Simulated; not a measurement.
# ClH₆InO₂Si₂: one molecule under many settings

Aim: run ClH₆InO₂Si₂ under a spread of inputs, and see what each costs and gives.

Method: the settings change from run to run; program: unnamed code, Gaussian basis.

2 further runs of the same task are left out: 2 set aside as unsound or not needed.

**1. The molecule**

The structure was relaxed beforehand with PBE0-D4 in a triple-zeta def2 set. In takes a core potential in def2 sets; no spin-orbit term is included.

SMILES `[SiH3][O][In]([Cl])[O][SiH3]`, 12 atoms, charge 0, spin multiplicity 1.

Atoms are counted from 1 here; the program's logs count them from 0.

Bond lengths: Si1–O2 1.637 Å, Si1–H7 1.489 Å, Si1–H8 1.485 Å, Si1–H9 1.490 Å, O2–In3 1.956 Å, In3–Cl4 2.290 Å, In3–O5 1.950 Å, O5–Si6 1.638 Å, Si6–H10 1.489 Å, Si6–H11 1.489 Å, Si6–H12 1.485 Å. Angles: O2–Si1–H7 111.0°, O2–Si1–H8 108.3°, O2–Si1–H9 111.2°, H7–Si1–H8 109.2°, H7–Si1–H9 108.0°, H8–Si1–H9 109.1°, Si1–O2–In3 136.2°, O2–In3–Cl4 122.0°, O2–In3–O5 116.8°, Cl4–In3–O5 121.2°, In3–O5–Si6 134.9°, O5–Si6–H10 111.1°, O5–Si6–H11 111.1°, O5–Si6–H12 108.1°, H10–Si6–H11 108.2°, H10–Si6–H12 109.2°, H11–Si6–H12 109.1°.

**2. PBE/STO-3G**

Options: multiplicity 3, atoms shaken by 0.03 Å, D3(BJ) dispersion, high accuracy.

in.yaml reads:

```yaml
crystal:
  periodic: [false, false, false]
  atoms:
    - {symbol: Si, position_ang: [0.706154, -2.661574, -0.426097]}
    - {symbol: O, position_ang: [0.357153, -1.114969, -0.212230]}
    - {symbol: In, position_ang: [-1.316985, -0.067137, 0.055232]}
    - {symbol: Cl, position_ang: [-3.320622, -1.057430, 0.156395]}
    - {symbol: O, position_ang: [-1.093591, 1.812097, 0.360004]}
    - {symbol: Si, position_ang: [0.175351, 2.877642, 0.342498]}
    - {symbol: H, position_ang: [0.222791, -3.186774, -1.724251]}
    - {symbol: H, position_ang: [2.225799, -2.770625, -0.471685]}
    - {symbol: H, position_ang: [0.246787, -3.549316, 0.679037]}
    - {symbol: H, position_ang: [0.868215, 2.923015, -0.927005]}
    - {symbol: H, position_ang: [1.175705, 2.545498, 1.482638]}
    - {symbol: H, position_ang: [-0.369482, 4.256899, 0.586441]}
basis:
  gaussian: {orbitals: STO-3G}
magnetization: {spin_polarized: true, initial_magnetization: 2}
hamiltonian: {xc: {name: PBE}, dispersion: d3bj}
accuracy: high
```

Command:

```bash
dft run in.yaml --threads 2 --pin off --events-out ev --progress --plain --max-ram 32768MiB --backend cpu
```

The log of the run:

```text
Functional definition: PBE
  name "PBE"
  cite "Perdew, Burke & Ernzerhof, Phys. Rev. Lett. 77, 3865 (1996) doi:10.1103/PhysRevLett.77.3865"
  parent pbe
  parameter kappa = 0.804
  parameter beta = 0.06672455060314922
  exchange = pbe_x(kappa = kappa, mu = beta*pi^2/3)
  correlation = pbe_c(beta = beta)
1422 factors; integrals over basis functions are off by at most 2.4e-8 eV
mean field evaluation 1: about -186732.1183 eV, gradient 4.7e1 eV
mean field evaluation 2: about -186671.6670 eV, gradient 1.0e2 eV
mean field evaluation 4: about -186748.5949 eV, gradient 1.7e1 eV
mean field evaluation 8: about -186751.5048 eV, gradient 3.9e0 eV
mean field evaluation 16: about -186751.5567 eV, gradient 6.6e-2 eV
mean field evaluation 32: about -186751.5567 eV, gradient 1.9e-6 eV
mean field evaluation 64: about -186750.9239 eV, gradient 2.1e0 eV
mean field evaluation 96: about -186751.5447 eV, gradient 4.5e-1 eV
mean field -186751.55670640 eV, -6862.9931242084 hartree, gradient 4.7e-8 eV, S^2 2.002531; 8 other end points of the search recorded, 0 dependent functions left out
reference -186751.55670953 eV, -6862.9931243238 hartree; 59, 57 occupied and 11, 13 virtual orbitals, 1422 factors
Total energy: -186751.83602597 eV, -6863.0033890133 hartree
```

Wall time 31 s (2 threads, shared host).

⟨S²⟩ 2.003.

**3. r2SCAN/def2-mTZVPP**

Set apart from the defaults: D3(BJ) with three-body dispersion.

in.yaml reads:

```yaml
crystal:
  periodic: [false, false, false]
  atoms:
    - {symbol: Si, position_ang: [0.760816, -2.671338, -0.416423]}
    - {symbol: O, position_ang: [0.372471, -1.099347, -0.174262]}
    - {symbol: In, position_ang: [-1.273237, -0.078093, 0.099663]}
    - {symbol: Cl, position_ang: [-3.331831, -1.081048, 0.142781]}
    - {symbol: O, position_ang: [-1.083132, 1.847563, 0.337902]}
    - {symbol: Si, position_ang: [0.179723, 2.891130, 0.364259]}
    - {symbol: H, position_ang: [0.217648, -3.162925, -1.713298]}
    - {symbol: H, position_ang: [2.241238, -2.788308, -0.432516]}
    - {symbol: H, position_ang: [0.214765, -3.533412, 0.669039]}
    - {symbol: H, position_ang: [0.919574, 2.871026, -0.928146]}
    - {symbol: H, position_ang: [1.137066, 2.548163, 1.452327]}
    - {symbol: H, position_ang: [-0.355102, 4.256599, 0.598675]}
basis:
  gaussian: {orbitals: def2-mTZVPP}
hamiltonian: {xc: {name: r2SCAN}, dispersion: d3bjatm}
output: {forces: true}
```

The command is unchanged.

The log of the run, shortened:

```text
Functional definition: r2SCAN
  name "r2SCAN"
  cite "Furness, Kaplan, Ning, Perdew & Sun, J. Phys. Chem. Lett. 11, 8208 (2020) doi:10.1021/acs.jpclett.0c02405"
  cite "Furness, Kaplan, Ning, Perdew & Sun, J. Phys. Chem. Lett. 11, 9248 (2020) doi:10.1021/acs.jpclett.0c03077"
  parent r2scan
[...]
1764 factors; their error is unknown
[...]
mean field -37647.45659338 eV, -1383.5185114440 hartree, gradient 1.0e-5 eV, S^2 0.000000; 0 other end points of the search recorded, 0 dependent functions left out
[...]
reference -37647.45661524 eV, -1383.5185122476 hartree; 44, 44 occupied and 151, 151 virtual orbitals, 1764 factors
Total energy: -37647.54409847 eV, -1383.5217271968 hartree
Atom 0 at     0.760816    -2.671338    -0.416423 Å, force     0.001226    -0.323768    -0.043561 eV/Å
Atom 1 at     0.372471    -1.099347    -0.174262 Å, force     0.317012     0.105303    -0.012014 eV/Å
Atom 2 at    -1.273237    -0.078093     0.099663 Å, force    -0.016070    -0.043285    -0.005127 eV/Å
Atom 3 at    -3.331831    -1.081048     0.142781 Å, force    -0.309010    -0.140950     0.007942 eV/Å
Atom 4 at    -1.083132     1.847563     0.337902 Å, force    -0.264574     0.237817     0.054523 eV/Å
Atom 5 at     0.179723     2.891130     0.364259 Å, force     0.284016     0.135938    -0.006073 eV/Å
Atom 6 at     0.217648    -3.162925    -1.713298 Å, force     0.021623     0.004433     0.022014 eV/Å
Atom 7 at     2.241238    -2.788308    -0.432516 Å, force    -0.024373     0.011743     0.000629 eV/Å
Atom 8 at     0.214765    -3.533412     0.669039 Å, force     0.021397     0.009794    -0.020838 eV/Å
Atom 9 at     0.919574     2.871026    -0.928146 Å, force    -0.013829     0.012542     0.024761 eV/Å
Atom 10 at     1.137066     2.548163     1.452327 Å, force    -0.017079     0.017658    -0.017747 eV/Å
Atom 11 at    -0.355102     4.256599     0.598675 Å, force    -0.000340    -0.027225    -0.004507 eV/Å
Dipole moment:     0.067709    -0.004089    -0.006052 e Å
```

Run time: 12 s. Hardware: 2 threads, shared host.

Largest force 0.360 eV/Å, dipole 0.33 D.

**4. B97/def2-SVP**

Set apart from the defaults: atoms shaken by 0.15 Å.

in.yaml reads:

```yaml
crystal:
  periodic: [false, false, false]
  atoms:
    - {symbol: Si, position_ang: [0.261731, -2.794651, -0.453717]}
    - {symbol: O, position_ang: [0.380091, -1.143361, -0.175729]}
    - {symbol: In, position_ang: [-1.357120, -0.118384, 0.005951]}
    - {symbol: Cl, position_ang: [-3.262728, -1.158346, 0.301538]}
    - {symbol: O, position_ang: [-0.922927, 1.767841, 0.332609]}
    - {symbol: Si, position_ang: [0.338753, 3.026369, 0.266225]}
    - {symbol: H, position_ang: [0.320112, -3.091326, -1.852430]}
    - {symbol: H, position_ang: [2.153494, -2.671176, -0.340925]}
    - {symbol: H, position_ang: [-0.076622, -3.615504, 0.533434]}
    - {symbol: H, position_ang: [0.555349, 2.738779, -0.930391]}
    - {symbol: H, position_ang: [1.011659, 2.333839, 1.575430]}
    - {symbol: H, position_ang: [-0.334901, 3.969039, 0.480765]}
basis:
  gaussian: {orbitals: def2-SVP}
hamiltonian: {xc: {name: B97}}
output: {forces: true}
```

Same command.

The log of the run, shortened:

```text
Functional definition: B97
  name "B97"
  cite "Becke, J. Chem. Phys. 107, 8554 (1997) doi:10.1063/1.475007"
[...]
      + integral(e_c_pw_opposite_spin*poly(b97_u_opposite, cos0, cos1, cos2))
1388 factors; integrals over basis functions are off by at most 1.4e-3 eV
[...]
mean field -37624.30299918 eV, -1382.6676325512 hartree, gradient 5.0e-5 eV, S^2 0.000000; 0 other end points of the search recorded, 0 dependent functions left out
[...]
reference -37624.30303338 eV, -1382.6676338081 hartree; 44, 44 occupied and 94, 94 virtual orbitals, 1388 factors
Total energy: -37624.30303338 eV, -1382.6676338081 hartree
Atom 0 at     0.261731    -2.794651    -0.453717 Å, force     7.349577     3.820753    -1.795446 eV/Å
Atom 1 at     0.380091    -1.143361    -0.175729 Å, force    -2.008794    -0.229263    -0.047734 eV/Å
Atom 2 at    -1.357120    -0.118384     0.005951 Å, force     2.914609     2.322020     0.034611 eV/Å
Atom 3 at    -3.262728    -1.158346     0.301538 Å, force    -2.602163    -1.404818     0.282124 eV/Å
Atom 4 at    -0.922927     1.767841     0.332609 Å, force    -0.155595     0.886330    -0.025471 eV/Å
Atom 5 at     0.338753     3.026369     0.266225 Å, force     2.035836   -11.744381     6.523508 eV/Å
Atom 6 at     0.320112    -3.091326    -1.852430 Å, force    -1.030219    -0.633789    -1.086161 eV/Å
Atom 7 at     2.153494    -2.671176    -0.340925 Å, force    -2.420936    -1.184603    -0.057677 eV/Å
Atom 8 at    -0.076622    -3.615504     0.533434 Å, force    -1.769261    -2.556563     2.754948 eV/Å
Atom 9 at     0.555349     2.738779    -0.930391 Å, force     2.890045    -0.732576    -7.149936 eV/Å
Atom 10 at     1.011659     2.333839     1.575430 Å, force     0.453083     1.586967    -1.557478 eV/Å
Atom 11 at    -0.334901     3.969039     0.480765 Å, force    -5.656181     9.869925     2.124711 eV/Å
Dipole moment:    -0.298089     0.400398    -0.194276 e Å
```

Run time: 17 s. Hardware: 2 threads, shared host.

Largest force 13.588 eV/Å, dipole 2.57 D.

**5. revPBE/x2c-TZVPPall**

This run has atoms shaken by 0.15 Å, D3(BJ) dispersion.

in.yaml reads:

```yaml
crystal:
  periodic: [false, false, false]
  atoms:
    - {symbol: Si, position_ang: [0.762124, -2.699581, -0.375895]}
    - {symbol: O, position_ang: [0.303237, -0.979911, -0.143296]}
    - {symbol: In, position_ang: [-1.078156, -0.033502, -0.148734]}
    - {symbol: Cl, position_ang: [-3.027595, -1.131616, -0.076896]}
    - {symbol: O, position_ang: [-1.054128, 1.895807, 0.642504]}
    - {symbol: Si, position_ang: [0.162665, 2.739895, 0.199627]}
    - {symbol: H, position_ang: [0.121839, -3.253349, -1.636362]}
    - {symbol: H, position_ang: [2.399743, -2.563617, -0.270375]}
    - {symbol: H, position_ang: [0.420153, -3.454620, 0.623839]}
    - {symbol: H, position_ang: [1.194554, 3.014760, -1.197591]}
    - {symbol: H, position_ang: [1.478804, 2.511268, 1.540167]}
    - {symbol: H, position_ang: [-0.333120, 4.057508, 0.865311]}
basis:
  gaussian: {orbitals: x2c-TZVPPall}
hamiltonian: {xc: {name: revPBE}, dispersion: d3bj}
output: {forces: true}
```

Command:

```bash
dft run in.yaml --threads 2 --pin off --events-out ev --progress --plain --max-ram 32768MiB --backend cuda --devices 0, --max-vram 18GiB
```

The log of the run, shortened:

```text
Functional definition: revPBE
  name "revPBE"
  cite "Zhang & Yang, Phys. Rev. Lett. 80, 890 (1998) doi:10.1103/PhysRevLett.80.890"
  cite "Perdew, Burke & Ernzerhof, Phys. Rev. Lett. 77, 3865 (1996) doi:10.1103/PhysRevLett.77.3865"
[...]
2110 factors; their error is unknown
[...]
mean field -192566.45323618 eV, -7076.6866301994 hartree, gradient 5.0e-5 eV, S^2 0.000000; 0 other end points of the search recorded, 0 dependent functions left out
[...]
reference -192566.45330756 eV, -7076.6866328227 hartree; 58, 58 occupied and 274, 274 virtual orbitals, 2110 factors
Total energy: -192567.14392371 eV, -7076.7120124982 hartree
Relativity: scalar
Atom 0 at     0.762124    -2.699581    -0.375895 Å, force     2.867393     5.075883    -3.421145 eV/Å
Atom 1 at     0.303237    -0.979911    -0.143296 Å, force    11.062419    -9.424715    -0.525242 eV/Å
Atom 2 at    -1.078156    -0.033502    -0.148734 Å, force    -9.368739     7.833431     0.862050 eV/Å
Atom 3 at    -3.027595    -1.131616    -0.076896 Å, force    -1.759565    -0.714801    -0.111774 eV/Å
Atom 4 at    -1.054128     1.895807     0.642504 Å, force    -3.074432    -3.788824    -0.856865 eV/Å
Atom 5 at     0.162665     2.739895     0.199627 Å, force     6.037398     4.783989     2.143793 eV/Å
Atom 6 at     0.121839    -3.253349    -1.636362 Å, force     0.384548     0.294831     0.207828 eV/Å
Atom 7 at     2.399743    -2.563617    -0.270375 Å, force    -1.833050    -0.346365    -0.524678 eV/Å
Atom 8 at     0.420153    -3.454620     0.623839 Å, force    -1.620313    -2.775715     4.007926 eV/Å
Atom 9 at     1.194554     3.014760    -1.197591 Å, force    -1.759316    -0.752776     1.264767 eV/Å
Atom 10 at     1.478804     2.511268     1.540167 Å, force    -1.369318    -0.112970    -1.957301 eV/Å
Atom 11 at    -0.333120     4.057508     0.865311 Å, force     0.432976    -0.071969    -1.089360 eV/Å
Dipole moment:    -0.013623    -0.701712    -0.552256 e Å
```

It took 8 s on 1 × H100 (card shared with other runs) with 2 threads, shared host; peak host memory 0.87 GiB.

Largest force 14.542 eV/Å, dipole 4.29 D.

**6. CCSD(T)/STO-3G**

in.yaml reads:

```yaml
crystal:
  periodic: [false, false, false]
  atoms:
    - {symbol: Si, position_ang: [0.760816, -2.671338, -0.416423]}
    - {symbol: O, position_ang: [0.372471, -1.099347, -0.174262]}
    - {symbol: In, position_ang: [-1.273237, -0.078093, 0.099663]}
    - {symbol: Cl, position_ang: [-3.331831, -1.081048, 0.142781]}
    - {symbol: O, position_ang: [-1.083132, 1.847563, 0.337902]}
    - {symbol: Si, position_ang: [0.179723, 2.891130, 0.364259]}
    - {symbol: H, position_ang: [0.217648, -3.162925, -1.713298]}
    - {symbol: H, position_ang: [2.241238, -2.788308, -0.432516]}
    - {symbol: H, position_ang: [0.214765, -3.533412, 0.669039]}
    - {symbol: H, position_ang: [0.919574, 2.871026, -0.928146]}
    - {symbol: H, position_ang: [1.137066, 2.548163, 1.452327]}
    - {symbol: H, position_ang: [-0.355102, 4.256599, 0.598675]}
basis:
  gaussian: {orbitals: STO-3G}
hamiltonian: {xc: {name: HF}}
correlation: {method: ccsd_t}
```

Command:

```bash
dft run in.yaml --threads 2 --pin off --events-out ev --progress --plain --max-ram 32768MiB --backend cpu
```

The log of the run, shortened:

```text
Functional definition: HF
  name "HF"
  cite "Fock, Z. Phys. 61, 126 (1930) doi:10.1007/BF01340294"
  parent pbe
[...]
888 factors; integrals over basis functions are off by at most 4.9e-5 eV
[...]
mean field -186670.48496173 eV, -6860.0137925443 hartree, gradient 5.9e-6 eV, S^2 0.000000; 0 other end points of the search recorded, 0 dependent functions left out
35 core orbitals not correlated: weight in the atoms' cores, before any rotation towards them, 1.000 or more for the frozen orbitals, at most 0.000 for the correlated occupied ones
reference -186670.48496173 eV, -6860.0137925443 hartree; 23, 23 occupied and 12, 12 virtual orbitals, 888 factors
second order -5.30043360 eV of doubles, -0.00000000 eV of singles
cycle   1  -5.87257651 eV  change   -5.7e-1 eV  update   1.5e-1
[...]
cycle  10  -6.57044406 eV  change   -1.9e-5 eV  update   2.3e-5
perturbative correction -0.32515194 eV, -0.0119491134 hartree
Total energy: -186677.38055773 eV, -6860.2672010233 hartree
```

Run time: 3.5 s. Hardware: 2 threads, shared host.

T1 0.018.

**7. wB97/STO-3G**

Options: atoms shaken by 0.08 Å.

in.yaml reads:

```yaml
crystal:
  periodic: [false, false, false]
  atoms:
    - {symbol: Si, position_ang: [0.704679, -2.455407, -0.242186]}
    - {symbol: O, position_ang: [0.355920, -1.096600, -0.312228]}
    - {symbol: In, position_ang: [-1.220811, -0.265472, 0.117114]}
    - {symbol: Cl, position_ang: [-3.365117, -0.971110, 0.122933]}
    - {symbol: O, position_ang: [-1.073417, 1.961452, 0.332655]}
    - {symbol: Si, position_ang: [0.194514, 2.853362, 0.421316]}
    - {symbol: H, position_ang: [0.242473, -3.180244, -1.868749]}
    - {symbol: H, position_ang: [2.356981, -2.704151, -0.319538]}
    - {symbol: H, position_ang: [0.085506, -3.407692, 0.590960]}
    - {symbol: H, position_ang: [0.937576, 2.883334, -0.962445]}
    - {symbol: H, position_ang: [0.956115, 2.589423, 1.445547]}
    - {symbol: H, position_ang: [-0.229179, 4.338696, 0.838642]}
basis:
  gaussian: {orbitals: STO-3G}
hamiltonian: {xc: {name: wB97}}
output: {forces: true}
```

Launched as before.

The log of the run, shortened:

```text
Functional definition: wB97
  name "wB97"
  cite "Chai & Head-Gordon, J. Chem. Phys. 128, 084106 (2008) doi:10.1063/1.2834918"
  cite "Becke, J. Chem. Phys. 107, 8554 (1997) doi:10.1063/1.475007"
[...]
  # The coefficients of nought are those of the uniform gas.
[...]
      + integral(e_c_pw_opposite_spin*poly(b97_u_opposite, 1, cos1, cos2, cos3, cos4))
892 factors; integrals over basis functions are off by at most 6.6e-5 eV
293 factors; integrals over basis functions are off by at most 2.3e-6 eV
[...]
mean field -186793.50839586 eV, -6864.5348203605 hartree, gradient 2.8e-5 eV, S^2 0.000000; 0 other end points of the search recorded, 0 dependent functions left out
[...]
reference -186793.50838695 eV, -6864.5348200330 hartree; 58, 58 occupied and 12, 12 virtual orbitals, 892 factors
Total energy: -186793.50838695 eV, -6864.5348200330 hartree
[...]
Atom 2 at    -1.220811    -0.265472     0.117114 Å, force     0.821222     4.861974    -0.154704 eV/Å
Atom 3 at    -3.365117    -0.971110     0.122933 Å, force     0.573082     0.166142     0.092629 eV/Å
Atom 4 at    -1.073417     1.961452     0.332655 Å, force    -5.427067    -7.322891    -0.638488 eV/Å
Atom 5 at     0.194514     2.853362     0.421316 Å, force     1.521135     6.754267    -4.380868 eV/Å
Atom 6 at     0.242473    -3.180244    -1.868749 Å, force     1.131790     1.965709     4.342192 eV/Å
Atom 7 at     2.356981    -2.704151    -0.319538 Å, force    -3.807963     0.729392     0.759493 eV/Å
Atom 8 at     0.085506    -3.407692     0.590960 Å, force    -0.451334    -0.155412     1.407188 eV/Å
Atom 9 at     0.937576     2.883334    -0.962445 Å, force    -0.788376     0.058212     2.341025 eV/Å
Atom 10 at     0.956115     2.589423     1.445547 Å, force     3.523668    -1.462507     3.535710 eV/Å
Atom 11 at    -0.229179     4.338696     0.838642 Å, force     0.516299    -2.676896    -1.235960 eV/Å
Dipole moment:     0.322102    -0.104639     0.340423 e Å
```

It took 6.5 s on 2 threads, shared host.

Largest force 22.214 eV/Å, dipole 2.31 D.

**8. PBE0/x2c-TZVPPall**

Set apart from the defaults: D3(BJ) with three-body dispersion, high accuracy.

in.yaml reads:

```yaml
crystal:
  periodic: [false, false, false]
  atoms:
    - {symbol: Si, position_ang: [0.760816, -2.671338, -0.416423]}
    - {symbol: O, position_ang: [0.372471, -1.099347, -0.174262]}
    - {symbol: In, position_ang: [-1.273237, -0.078093, 0.099663]}
    - {symbol: Cl, position_ang: [-3.331831, -1.081048, 0.142781]}
    - {symbol: O, position_ang: [-1.083132, 1.847563, 0.337902]}
    - {symbol: Si, position_ang: [0.179723, 2.891130, 0.364259]}
    - {symbol: H, position_ang: [0.217648, -3.162925, -1.713298]}
    - {symbol: H, position_ang: [2.241238, -2.788308, -0.432516]}
    - {symbol: H, position_ang: [0.214765, -3.533412, 0.669039]}
    - {symbol: H, position_ang: [0.919574, 2.871026, -0.928146]}
    - {symbol: H, position_ang: [1.137066, 2.548163, 1.452327]}
    - {symbol: H, position_ang: [-0.355102, 4.256599, 0.598675]}
basis:
  gaussian: {orbitals: x2c-TZVPPall}
hamiltonian: {xc: {name: PBE0}, dispersion: d3bjatm}
accuracy: high
```

Command:

```bash
dft run in.yaml --threads 2 --pin off --events-out ev --progress --plain --max-ram 32768MiB --backend cuda --devices 0, --max-vram 18GiB
```

The log of the run:

```text
Functional definition: PBE0
  name "PBE0"
  cite "Adamo & Barone, J. Chem. Phys. 110, 6158 (1999) doi:10.1063/1.478522"
  cite "Perdew, Burke & Ernzerhof, Phys. Rev. Lett. 77, 3865 (1996) doi:10.1103/PhysRevLett.77.3865"
  parent pbe
  parameter a = 0.25
  parameter kappa = 0.804
  parameter beta = 0.06672455060314922
  exchange = (1 - a)*pbe_x(kappa = kappa, mu = beta*pi^2/3) + a*exact_x
  correlation = pbe_c(beta = beta)
5800 factors; integrals over basis functions are off by at most 2.1e-7 eV
mean field evaluation 1: about -192547.0116 eV, gradient 8.2e1 eV
mean field evaluation 2: about -192500.2432 eV, gradient 1.7e2 eV
mean field evaluation 4: about -192558.0082 eV, gradient 9.7e0 eV
mean field evaluation 8: about -192558.3788 eV, gradient 1.5e0 eV
mean field evaluation 16: about -192558.3829 eV, gradient 5.0e-4 eV
mean field -192558.38285367 eV, -7076.3900491127 hartree, gradient 1.1e-8 eV, S^2 0.000000; 0 other end points of the search recorded, 0 dependent functions left out
reference -192558.38285777 eV, -7076.3900492634 hartree; 58, 58 occupied and 274, 274 virtual orbitals, 5800 factors
Total energy: -192558.64817028 eV, -7076.3997993183 hartree
Relativity: scalar
```

Run time: 23 s. Hardware: 1 × H100 (card shared with other runs) with 2 threads, shared host; peak host memory 1.4 GiB.

[end of part 1 of 2]

Hardware used for the timed runs behind this: 2 threads (processor not recorded), plus one NVIDIA H100 GPU for 2 of the runs. Some GPUs were shared, and the program was a development build.
